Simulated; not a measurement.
# CuRu: what a guessed cell relaxes into, part 2 of 2

The task: take a trial cell of CuRu to zero force and stress.

DFT PBE, scalar-relativistic, plane waves, PAW.

**5. Full relaxation**

The end of the coarse run is made exact in the group found at a tolerance of 0.06 Å and reduced to its primitive cell.

input.yaml reads:

```yaml
crystal:
  lattice:
    - [2.9611369749, 0.0, 0.0]
    - [0.0, 2.9611369749, 0.0]
    - [0.0, 0.0, 2.9611369749]
  atoms:
    - { symbol: Cu, position: [0.5, 0.5, 0.5] }
    - { symbol: Ru, position: [0.0, 0.0, 0.0], spin: 0.47 }
basis:
  ecutwfc: 420
kpoints:
  mp_grid: { grid: [18, 18, 18] }
hamiltonian:
  xc: pbe
scf:
  occupations: { method: gaussian, width: 0.1 }
output:
  forces: true
  stress: true
  eigenvalues: true
  populations: true
  write_density: true
  write_potential: true
  elf: true
  volumetric_format: npy
magnetization:
  spin_polarized: true
relax:
  adjacent_minimum: "off"
  f_tol: 0.01
  max_steps: 80
  cell: { stress_tol: 0.05 }
```

Command:

```sh
$ dft run input.yaml --threads 1 --pin off --max-ram 2560MiB --backend cpu --events-out ev --progress --plain --runs-dir out
```

The log of the run:

```text
Warning: RAYON_NUM_THREADS=1 ignored (pool sized by the plan → 1); use --threads N
Engine: dft, x86_64-unknown-linux-gnu
Pseudopotentials: kind: paw
Pseudopotential: Cu, paw, valence charge 19, recommended cutoff 420 eV (normal), Cu.paw
Pseudopotential: Ru, paw, valence charge 16, recommended cutoff 420 eV (normal), Ru.paw
Functional definition: PBE
  parameter kappa = 0.804
  parameter beta = 0.06672455060314922
  exchange = pbe_x(kappa = kappa, mu = beta*pi^2/3)
  correlation = pbe_c(beta = beta)
Crystal: 2 atoms, lattice volume = 25.964 Å³
Basis set: ecut = 420 eV, 485 PW (Γ), exchange–correlation on 40×40×40 points (8 copies of the dense FFT grid, shifted against one another)
Bands: 22, of which v1, the nominal top of the filled ones, is band 18 counted from 1 (17 counted from 0)
Symmetry: 48 space group operations
Space group: Pm-3m (ITA 221), of the structure as read, at distance tolerance 3.0e-5 Å
Magnetic group: BNS 221.92 (UNI 1594), of the structure as read, at distance tolerance 3.0e-5 Å
k-points: 220 of 5832
Non-local potential: Cu, projectors of the file, l = 0: 3, l = 1: 2, l = 2: 3, l = 3: 1
Non-local potential: Ru, projectors of the file, l = 0: 3, l = 1: 2, l = 2: 2, l = 3: 1
PAW form: soft (Blöchl's): semilocal exchange-correlation on the pseudo side does not see the compensation charge
PAW one-centre angular grid: Cu, 590 points (default); XC on 64 Gauss nodes
PAW one-centre angular grid: Ru, 590 points (default); XC on 64 Gauss nodes
Initial density: superposition of atomic densities (chi_scale 0.1, normalization cell)
Starting moments: Σ|m| = 0.47 μB on 1 of 2 sites
Initial wavefunctions: pseudopotential atomic-orbital guess
Functional: x = pbe(κ = 0.804, μ = 0.2195149727645171), c = pbe(β = 0.06672455060314922)
SCF iter   1: F=—  HF=-12505.502029 eV  |F-HF|=—  |Δ(HF+E_count)|=         —  Δρ=1.43e-1 (↑1.40e-1 ↓1.43e-1)  dr2=1.38e1  dr2_m=8.07e-3  M=0.282 μB ∫|m|=0.307 μB  β_m=0.30  ethr=3.10e-3  ⟨swp⟩=4.6  Hψ=36283  notcnv=0
Mixer restart at iter 1: flushing history
preconditioner: auto → none  [metal: Δε(μ)=0.002 eV  Ē_g=8.049 eV  σ=0.100 eV  W_gap=0.01  n_scr=6 (ndim 8)  ℏωp=31.8 eV  f_vac=0.000  D(μ)=2.06/eV (n_scr^D=26)  sad-step TF]
SCF iter   2: F=—  HF=-12503.690427 eV  |F-HF|=—  |Δ(HF+E_count)|=    1.81e0  Δρ=3.80e-2 (↑3.80e-2 ↓3.28e-2)  dr2=1.19e0  dr2_m=4.45e-3  M=0.299 μB ∫|m|=0.318 μB  β_m=0.29  ethr=3.10e-3  ⟨swp⟩=2.6  Hψ=23224  notcnv=0  defer=105
SCF iter   3: F=—  HF=-12503.166222 eV  |F-HF|=—  |Δ(HF+E_count)|=   5.24e-1  Δρ=3.09e-2 (↑2.77e-2 ↓3.09e-2)  dr2=7.86e-1  dr2_m=2.70e-3  M=0.290 μB ∫|m|=0.312 μB  β_m=0.35  ethr=3.10e-3  ⟨swp⟩=2.0  Hψ=18418  notcnv=0  defer=104
SCF iter   4: F=—  HF=-12502.976659 eV  |F-HF|=—  |Δ(HF+E_count)|=   1.90e-1  Δρ=9.05e-3 (↑9.05e-3 ↓6.90e-3)  dr2=2.83e-2  dr2_m=1.33e-3  M=0.273 μB ∫|m|=0.293 μB  β_m=0.39  ethr=2.25e-3  ⟨swp⟩=2.0  Hψ=12751  notcnv=0  defer=102
SCF iter   5: F=—  HF=-12502.975461 eV  |F-HF|=—  |Δ(HF+E_count)|=         —  Δρ=9.81e-3 (↑9.81e-3 ↓9.06e-3)  dr2=6.82e-3  dr2_m=1.75e-2  M=0.095 μB ∫|m|=0.111 μB  β_m=0.39  ethr=8.09e-5  ⟨swp⟩=2.0  Hψ=21354  notcnv=0  defer=95
Mixer restart at iter 5: flushing history
SCF iter   6: F=—  HF=-12502.981255 eV  |F-HF|=—  |Δ(HF+E_count)|=   5.79e-3  Δρ=6.65e-3 (↑6.23e-3 ↓6.65e-3)  dr2=1.14e-3  dr2_m=9.32e-3  M=0.074 μB ∫|m|=0.087 μB  β_m=0.61  ethr=1.95e-5  ⟨swp⟩=2.0  Hψ=14604  notcnv=0  defer=95
SCF iter   7: F=—  HF=-12502.987478 eV  |F-HF|=—  |Δ(HF+E_count)|=   6.22e-3  Δρ=8.09e-3 (↑8.09e-3 ↓7.88e-3)  dr2=3.76e-2  dr2_m=2.85e-3  M=0.043 μB ∫|m|=0.052 μB  β_m=0.17  ethr=3.27e-6  ⟨swp⟩=2.1  Hψ=19518  notcnv=0  defer=95  recentre
SCF iter   8: F=—  HF=-12502.982952 eV  |F-HF|=—  |Δ(HF+E_count)|=   4.53e-3  Δρ=4.62e-3 (↑4.56e-3 ↓4.62e-3)  dr2=3.03e-4  dr2_m=4.77e-3  M=0.054 μB ∫|m|=0.064 μB  β_m=0.42  ethr=3.27e-6  ⟨swp⟩=2.0  Hψ=21378  notcnv=0  defer=89
SCF iter   9: F=—  HF=-12502.984571 eV  |F-HF|=—  |Δ(HF+E_count)|=   1.62e-3  Δρ=5.23e-4 (↑4.46e-4 ↓5.23e-4)  dr2=7.33e-5  dr2_m=3.45e-5  M=0.007 μB ∫|m|=0.009 μB  β_m=0.50  ethr=8.66e-7  ⟨swp⟩=2.1  Hψ=18658  notcnv=0  defer=87
SCF iter  10: F=—  HF=-12502.984602 eV  |F-HF|=—  |Δ(HF+E_count)|=   3.02e-5  Δρ=4.50e-4 (↑4.50e-4 ↓2.90e-4)  dr2=3.63e-5  dr2_m=1.65e-5  M=0.004 μB ∫|m|=0.006 μB  β_m=0.75  ethr=2.09e-7  ⟨swp⟩=2.3  Hψ=14247  notcnv=0  defer=87
SCF iter  11: F=—  HF=-12502.984626 eV  |F-HF|=—  |Δ(HF+E_count)|=   2.39e-5  Δρ=2.13e-4 (↑1.77e-4 ↓2.13e-4)  dr2=4.17e-5  dr2_m=1.36e-6  M=0.001 μB ∫|m|=0.002 μB  β_m=0.67  ethr=1.04e-7  ⟨swp⟩=2.0  Hψ=15097  notcnv=0  defer=87
SCF iter  12: F=—  HF=-12502.984624 eV  |F-HF|=—  |Δ(HF+E_count)|=   1.87e-6  Δρ=3.97e-5 (↑3.97e-5 ↓2.55e-5)  dr2=7.78e-7  dr2_m=1.69e-8  M=-0.000 μB ∫|m|=0.000 μB  β_m=0.75  ethr=1.04e-7  ⟨swp⟩=2.1  Hψ=13474  notcnv=0  defer=87
SCF iter  13: F=—  HF=-12502.984624 eV  |F-HF|=—  |Δ(HF+E_count)|=   2.67e-8  Δρ=4.61e-6 (↑1.86e-6 ↓4.61e-6)  dr2=4.08e-9  dr2_m=1.57e-9  M=-0.000 μB ∫|m|=0.000 μB  β_m=0.87  ethr=2.22e-9  ⟨swp⟩=2.0  Hψ=15905  notcnv=0  defer=87
SCF iter  14: F=—  HF=-12502.984624 eV  |F-HF|=—  |Δ(HF+E_count)|=   1.06e-9  Δρ=1.16e-6 (↑1.16e-6 ↓6.22e-7)  dr2=5.49e-10  dr2_m=3.26e-11  M=0.000 μB ∫|m|=0.000 μB  β_m=0.90  ethr=1.17e-11  ⟨swp⟩=2.1  Hψ=14351  notcnv=0  defer=87
SCF iter  15: F=-12502.984624 eV  HF=-12502.984624 eV  |F-HF|=5.09e-11  |Δ(HF+E_count)|=  2.91e-11  Δρ=2.54e-7 (↑2.54e-7 ↓2.00e-7)  dr2=5.18e-11  dr2_m=7.93e-13  M=0.000 μB ∫|m|=0.000 μB  ethr=1.57e-12  ⟨swp⟩=4.9  Hψ=47294  notcnv=0
WARN: the starting moments were not kept: the SCF closed with an absolute magnetisation of 1.0e-6 μB, where they sum to 0.47 μB in size (1 site). That is at most 0.1 of that sum. Measured as dr2_m measures the in/out step, that magnetisation stands 3.9e-13 eV from none, at or under the dr2_threshold of 1.0e-7 eV: it is no larger than a step whose dr2_m would equal this threshold. The system may hold no moment; this SCF shows only that its start led to no more than that. To try another start: raise the starting moments (crystal.atoms[].spin, magnetization.per_species, magnetization.initial_magnetization, or on a non-collinear deck that types none of these the spinor_matrix: blocks that start its atoms; where the total moment is fixed, keep their sum and leave initial_magnetization as it is; typed ones take the place of any that the run laid by itself, positive ones on a crystal's lanthanoids without a Hubbard term where scf.initial_density.shell_occupations: [] is typed) or, if the notice of its spin-set hold's release reads "site moments contracting" or "site moments show no strong build", lengthen the hold (scf.mixing.spin_hold: { on: { confirm: 4 } }). Each may lead to a state that holds a moment. A second SCF, from the converged charge density, with the starting moments and any scf.initial_density.shell_occupations laid on it anew, would have followed, and was not run: the deck does not ask for one (magnetization.retry_lost_moments is false, the default). To let it run, set magnetization.retry_lost_moments: true and run the deck again, where that key's refused combinations let it; where memory then withholds it, that run's warning says so.
SCF 1 converged in 15 iterations: F = -12502.984624 eV  dr2 = 5.18e-11
relax step   1: F+E_penalty+E_count = -12502.98462368 eV  Δ(F+E_penalty+E_count) = +0.000e0 eV  max|allowed force component| = 4.996e-29 eV/Å  Δτ_max = 0.0000 Å  P = -1.165 GPa  Ω = 25.964 Å³  (15 SCF iters, dr2 threshold 1.00e-7 eV, accepted)
[... 16 lines left out ...]
relax step   2: F+E_penalty+E_count = -12502.98522137 eV  Δ(F+E_penalty+E_count) = -5.977e-4 eV  max|allowed force component| = 8.677e-30 eV/Å  Δτ_max = 0.0000 Å  P = +0.128 GPa  Ω = 25.808 Å³  energy of the carried Pulay correction = +8.806e-5 eV  (8 SCF iters, dr2 threshold 2.00e-7 eV, accepted)
[... 12 lines left out ...]
relax step   3: F+E_penalty+E_count = -12502.98521889 eV  Δ(F+E_penalty+E_count) = +2.477e-6 eV  max|allowed force component| = 1.052e-29 eV/Å  Δτ_max = 0.0000 Å  P = -0.001 GPa  Ω = 25.823 Å³  energy of the carried Pulay correction = +7.936e-5 eV  (7 SCF iters, dr2 threshold 4.10e-8 eV, accepted)
[... 13 lines left out ...]
relax step   4: F+E_penalty+E_count = -12502.98514156 eV  Δ(F+E_penalty+E_count) = +7.734e-5 eV  max|allowed force component| = 1.177e-29 eV/Å  Δτ_max = 0.0000 Å  P = +0.003 GPa  Ω = 25.823 Å³  stress off target by 2.83e-3 GPa  SCF on the basis re-selected at this cell (its energy is not comparable with the rows above)  (8 SCF iters)
basis re-selected at this cell: Δ(F+E_penalty+E_count) = +7.734e-5 eV, ΔP = +0.004 GPa vs the last step (what re-selecting the basis moved, of the pressure what is left beyond the Pulay correction that the steps carried, after the strain that the cell walked since its last selection, with what the two solves' SCF thresholds leave and, on support functions, any second-order correction that the steps lacked; it is no measure of the basis error at this ecutwfc). This SCF's stress stands 2.83e-3 GPa from its target on what of the cell is left free (relax.cell.stress_tol is 5.00e-2 GPa) and its largest allowed force component is 1.18e-29 eV/Å (relax.f_tol is 1.00e-2 eV/Å): within both
SCF converged after 8 iterations
Magnetization: 0.0000 μB (17.5000 up, 17.5000 down)
Absolute magnetization: 0.0000 μB (∫|ρ↑−ρ↓|, with the PAW one-centre terms)
Spin contamination: 0.0000 ħ² per cell (⟨S²⟩ above its minimum at these occupations)
Per-site moments (μB) at R_I (Å): [(5.161549340369815e-9, 1.0559042073602007), (5.753417426707488e-8, 1.0559042073602007)]
Free energy (F): -12502.985142 eV
Harris-Foulkes:  -12502.985142 eV  (|F-HF|=3.64e-12)
Internal energy: -12502.973896 eV  (E = F + TS)
E sigma→0 (E₀):  -12502.979519 eV
Entropy (-TS):   -0.011245 eV (-5.623 meV/atom)
Fermi energy:    19.822015 eV
--- Per-component energies (eV) ---
  E_band       = -411.962736
  E_kinetic    = 812.621411
  E_local      = -5452.412691  (includes V_loc(G=0)·N_el)
  E_nonlocal   = 728.217109
  E_hartree    = 2258.802206
  E_xc         = -280.013458
  E_vxc        = -354.657017  (∫ρ·V_xc dr)
  E_paw        = -5118.277783  (= ΣΔE_a)
  E_vpaw       = -663.336254  (= ΣTr[D̂ρ^β])
  E_aug_tail   = 0.000147  (compensation charges beyond the density's cutoff)
  E_ewald      = -5451.910838
  E_smearing   = -0.011245  (= −TS)
  E_closure    = 0.000000  (closes the sum)
  Σ components = -12502.985142   (vs F -12502.985142, Δ=0.00e0)
--- Forces (eV/Å), atoms counted from 1 ---
  atom   1  Cu     0.00000000     0.00000000    -0.00000000
  atom   2  Ru     0.00000000     0.00000000     0.00000000
  max |Σ_I F_I| component: 2.06e-29 eV/Å
--- Stress (GPa, compression-positive) ---
        0.002832       0.000000       0.000000
        0.000000       0.002832      -0.000000
        0.000000      -0.000000       0.002832
  P = ⅓ Tr σ = 0.0028 GPa (0.028 kbar)
--- Band table (eV; the first three rows and the last of 440) ---
  k-point 0 ↑: bands = ["-93.1235", "-52.7742", "-50.4756", "-50.4756", "-50.4756", "-22.6582", "-22.6582", "-22.6582", "11.3058", "14.5591", "14.5591", "16.6097", "16.6097", "16.6097", "18.3785", "18.3785", "20.3804", "20.3804", "20.3804", "28.4056", "28.4056", "28.4056"]
  k-point 1 ↑: bands = ["-93.1234", "-52.7738", "-50.4758", "-50.4756", "-50.4756", "-22.6650", "-22.6576", "-22.6576", "11.3696", "14.5864", "14.5939", "16.6093", "16.6093", "16.6218", "18.3502", "18.3927", "20.2958", "20.2958", "20.3662", "28.0758", "28.5564", "28.5564"]
  k-point 2 ↑: bands = ["-93.1234", "-52.7725", "-50.4763", "-50.4755", "-50.4755", "-22.6847", "-22.6562", "-22.6562", "11.5588", "14.6675", "14.6940", "16.6088", "16.6088", "16.6572", "18.2658", "18.4333", "20.0636", "20.0636", "20.3249", "27.2447", "28.9868", "28.9868"]
  k-point 219 ↓: bands = ["-93.1220", "-52.7224", "-50.4834", "-50.4834", "-50.4834", "-22.8319", "-22.8319", "-22.8319", "15.6586", "15.6586", "15.6586", "16.1608", "16.1608", "16.1608", "17.4957", "17.4957", "21.0027", "21.0027", "25.3101", "27.7163", "27.7163", "27.7163"]
--- Relaxed structure (3 steps of the walk, 3 accepted, 1 SCFs on fresh bases) ---
  F+E_penalty+E_count = -12502.98514156 eV   max|allowed force component| = 1.177e-29 eV/Å   (the final SCF, on the basis selected at the relaxed cell)
  cell:  # Å, volume = 25.8232 Å³
    - [2.9557652284017957, 9.62964972193618e-35, 0.0]
    - [4.81482486096809e-34, 2.9557652284017957, 0.0]
    - [6.419766481290786e-35, 0.0, 2.9557652284017957]
  atoms:
    - { symbol: Cu, position: [0.5, 0.5, 0.5] }
    - { symbol: Ru, position: [-9.485031794787437e-36, 1.490504996323925e-35, 6.77502271058094e-37] }
--- Löwdin populations: 2 sites ---
  site symbol       q [e]    m [muB]
     0     Cu     18.5074     0.0000
     1     Ru     16.2284     0.0000
  spilling = 0.007551 (of n_electrons = 35.000000)
```

Wall time 39 s (1 thread of Intel Xeon 6975P-C (Granite Rapids), shared host); peak memory 0.53 GiB.

The steps of the relaxation:

| step | E - E(step 1) (eV/cell) | largest force component (eV/Å) | pressure (GPa) | volume (Å³) |
| --- | --- | --- | --- | --- |
| 1 | 0.0000 | 0.0000 | -1.16 | 25.96 |
| 2 | -0.0006 | 0.0000 | 0.13 | 25.81 |
| 3 | -0.0006 | 0.0000 | 0.00 | 25.82 |
| 4 | -0.0005 | 0.0000 | 0.00 | 25.82 |

Step 1 is the start. Step 4 repeats the geometry before it on a plane-wave basis chosen anew for that cell, so its energy need not be comparable with the rows above.

|  | before | after | change |
| --- | --- | --- | --- |
| a (Å) | 2.961 | 2.956 | -0.2 % |
| b (Å) | 2.961 | 2.956 | -0.2 % |
| c (Å) | 2.961 | 2.956 | -0.2 % |
| volume (Å³/atom) | 12.98 | 12.91 | -0.5 % |
| shortest distance (Å) | 2.564 | 2.560 | -0.2 % |
| space group (0.01 Å) | Pm-3m | Pm-3m | same |

Forces and stress were held to the start's 48 operations: a distortion of lower symmetry was not tested.

Site by site:

```csv
atom,Löwdin electrons
Cu1,18.51
Ru2,16.23
```

The Löwdin counts miss 0.26 of the 35 electrons, which the atomic orbitals do not span, so they are no charges.

Density in a lattice plane of the grid's cell (edges 2.96 and 2.96 Å, at 0.000 of the third edge), which holds Ru.

Values in e/Å³, 12 rows by 12 columns:
```
 9.40  8.40  5.46  2.20  0.62  0.34  0.28  0.34  0.62  2.20  5.46  8.40
 6.51  5.46  3.22  1.27  0.46  0.29  0.25  0.29  0.46  1.27  3.22  5.46
 2.72  2.20  1.27  0.61  0.33  0.25  0.23  0.25  0.33  0.61  1.27  2.20
 0.71  0.62  0.46  0.33  0.25  0.22  0.21  0.22  0.25  0.33  0.46  0.62
 0.36  0.34  0.29  0.25  0.22  0.20  0.19  0.20  0.22  0.25  0.29  0.34
 0.29  0.28  0.25  0.23  0.21  0.19  0.17  0.19  0.21  0.23  0.25  0.28
 0.36  0.34  0.29  0.25  0.22  0.20  0.19  0.20  0.22  0.25  0.29  0.34
 0.71  0.62  0.46  0.33  0.25  0.22  0.21  0.22  0.25  0.33  0.46  0.62
 2.72  2.20  1.27  0.61  0.33  0.25  0.23  0.25  0.33  0.61  1.27  2.20
 6.51  5.46  3.22  1.27  0.46  0.29  0.25  0.29  0.46  1.27  3.22  5.46
 9.40  8.40  5.46  2.20  0.62  0.34  0.28  0.34  0.62  2.20  5.46  8.40
10.09  9.40  6.51  2.72  0.71  0.36  0.29  0.36  0.71  2.72  6.51  9.40
```
Columns run along the first of these edges and rows up along the second, over one cell in 12 and 12 even steps from the bottom left corner. Atoms in the plane (fractional): Ru at (1.00, 0.00).

ELF in the same plane.

Ten even steps from '0' (0.14) to '9' (0.67):
```
246999752222322225799964
678998642122322124689987
999987531122222113578999
999875321122222112357899
776543211122222111234567
444321111222222211112344
222111111222222211111122
111112222222222222221111
222222222221112222222222
333222222221112222222233
222222222221112222222222
111112222222222222221111
222111111222222211111122
444321111222222211112344
776543211122222111234567
999875321122222112357899
999987531122222113578999
678998642122322124689987
246999752222322225799964
025899752222322225799852
```
Columns run along the first of these edges and rows up along the second, over one cell in 24 and 20 even steps from the bottom left corner. Atoms in the plane (fractional): Ru at (1.00, 0.00).

Both are smooth fields of the valence electrons: close to the nuclei they are not physical.

**6. Changed: mp_grid.shift [0.5, 0.5, 0.5]**

input.yaml reads:

```yaml
crystal:
  lattice:
    - [2.9557652284, 0.0, 0.0]
    - [0.0, 2.9557652284, 0.0]
    - [0.0, 0.0, 2.9557652284]
  atoms:
    - { symbol: Cu, position: [0.5, 0.5, 0.5] }
    - { symbol: Ru, position: [0.0, 0.0, 0.0], spin: 0.47 }
basis:
  ecutwfc: 420
kpoints:
  mp_grid: { grid: [18, 18, 18], shift: [0.5, 0.5, 0.5] }
hamiltonian:
  xc: pbe
scf:
  occupations: { method: gaussian, width: 0.1 }
output:
  forces: true
  eigenvalues: true
  stress: true
magnetization:
  spin_polarized: true
```

Command:

```sh
$ dft run input.yaml --threads 1 --pin off --max-ram 2560MiB --backend cpu --events-out ev --progress --plain --runs-dir out
```

The log of the run, cut to the lines that bear on the results:

```text
Warning: RAYON_NUM_THREADS=1 ignored (pool sized by the plan → 1); use --threads N
[...]
[... 4 set-up lines as earlier in the session ...]
[...]
Crystal: 2 atoms, lattice volume = 25.823 Å³
Basis set: ecut = 420 eV, 485 PW (Γ), exchange–correlation on 40×40×40 points (8 copies of the dense FFT grid, shifted against one another)
Bands: 22, of which v1, the nominal top of the filled ones, is band 18 counted from 1 (17 counted from 0)
[... 2 set-up lines as earlier in the session ...]
Magnetic group: BNS 221.92 (UNI 1594), of the structure as read, at distance tolerance 3.0e-5 Å
k-points: 165 of 5832
[...]
Starting moments: Σ|m| = 0.47 μB on 1 of 2 sites
[...]
WARN: the starting moments were not kept: the SCF closed with an absolute magnetisation of 2.1e-6 μB, where they sum to 0.47 μB in size (1 site). That is at most 0.1 of that sum. Measured as dr2_m measures the in/out step, that magnetisation stands 1.9e-12 eV from none, at or under the [...]
SCF converged after 15 iterations
Magnetization: -0.0000 μB (17.5000 up, 17.5000 down)
Absolute magnetization: 0.0000 μB (∫|ρ↑−ρ↓|, with the PAW one-centre terms)
Spin contamination: 0.0000 ħ² per cell (⟨S²⟩ above its minimum at these occupations)
Per-site moments (μB) at R_I (Å): [(-1.6945232238591012e-7, 1.0559042073595593), (-1.7462013071322941e-6, 1.0559042073595593)]
Free energy (F): -12502.983872 eV
[...]
E sigma→0 (E₀):  -12502.977346 eV
Entropy (-TS):   -0.013053 eV (-6.526 meV/atom)
Fermi energy:    19.814212 eV
[...]
--- Forces (eV/Å), atoms counted from 1 ---
  atom   1  Cu     0.00000000     0.00000000     0.00000000
  atom   2  Ru    -0.00000000     0.00000000     0.00000000
[...]
--- Stress (GPa, compression-positive) ---
        0.016855       0.000000       0.000000
        0.000000       0.016855       0.000000
        0.000000       0.000000       0.016855
  P = ⅓ Tr σ = 0.0169 GPa (0.169 kbar)
--- Band table (eV; the first three rows and the last of 330) ---
[... band rows left out ...]
[...]
```

It took 8.5 s on 1 thread of Intel Xeon 6975P-C (Granite Rapids), shared host; peak memory 0.47 GiB.

```csv
run,ending,energy change,pressure (GPa),gap (eV),force (eV/Å),cycles,time
step 5,converged,0,0.0,0.00,0.00,-,39 s
variant,converged,+0.6 meV/atom,0.0,0.00,0.00,15,8.5 s
```

Changing the k-point mesh moves the energy by +0.6 meV/atom. Sampling errors of the energy have no fixed sign.

**7. Outcome**

What follows sums up all 2 parts. Changes of volume or cell count from the first structure of part 1.

```
                              quantity                                                                      value
symmetry at the end (tolerance 0.05 Å)                                                space group Pm-3m (No. 221)
                     conventional cell  a = 2.956 Å, b = 2.956 Å, c = 2.956 Å, α = 90.00°, β = 90.00°, γ = 90.00°
                                volume                                                              12.91 Å³/atom
              energy over the elements                                                              +0.44 eV/atom
                       gap on the mesh                                                               none (metal)
```

In words: The space group Pm-3m (No. 221) is kept, and the volume per atom shrinks by 6.0 % from the first guess. The formation energy is positive, so the separate elements lie lower. No finished test with a distortion of lower symmetry is shown, so the end may be a saddle point. Other magnetic orders were not searched.
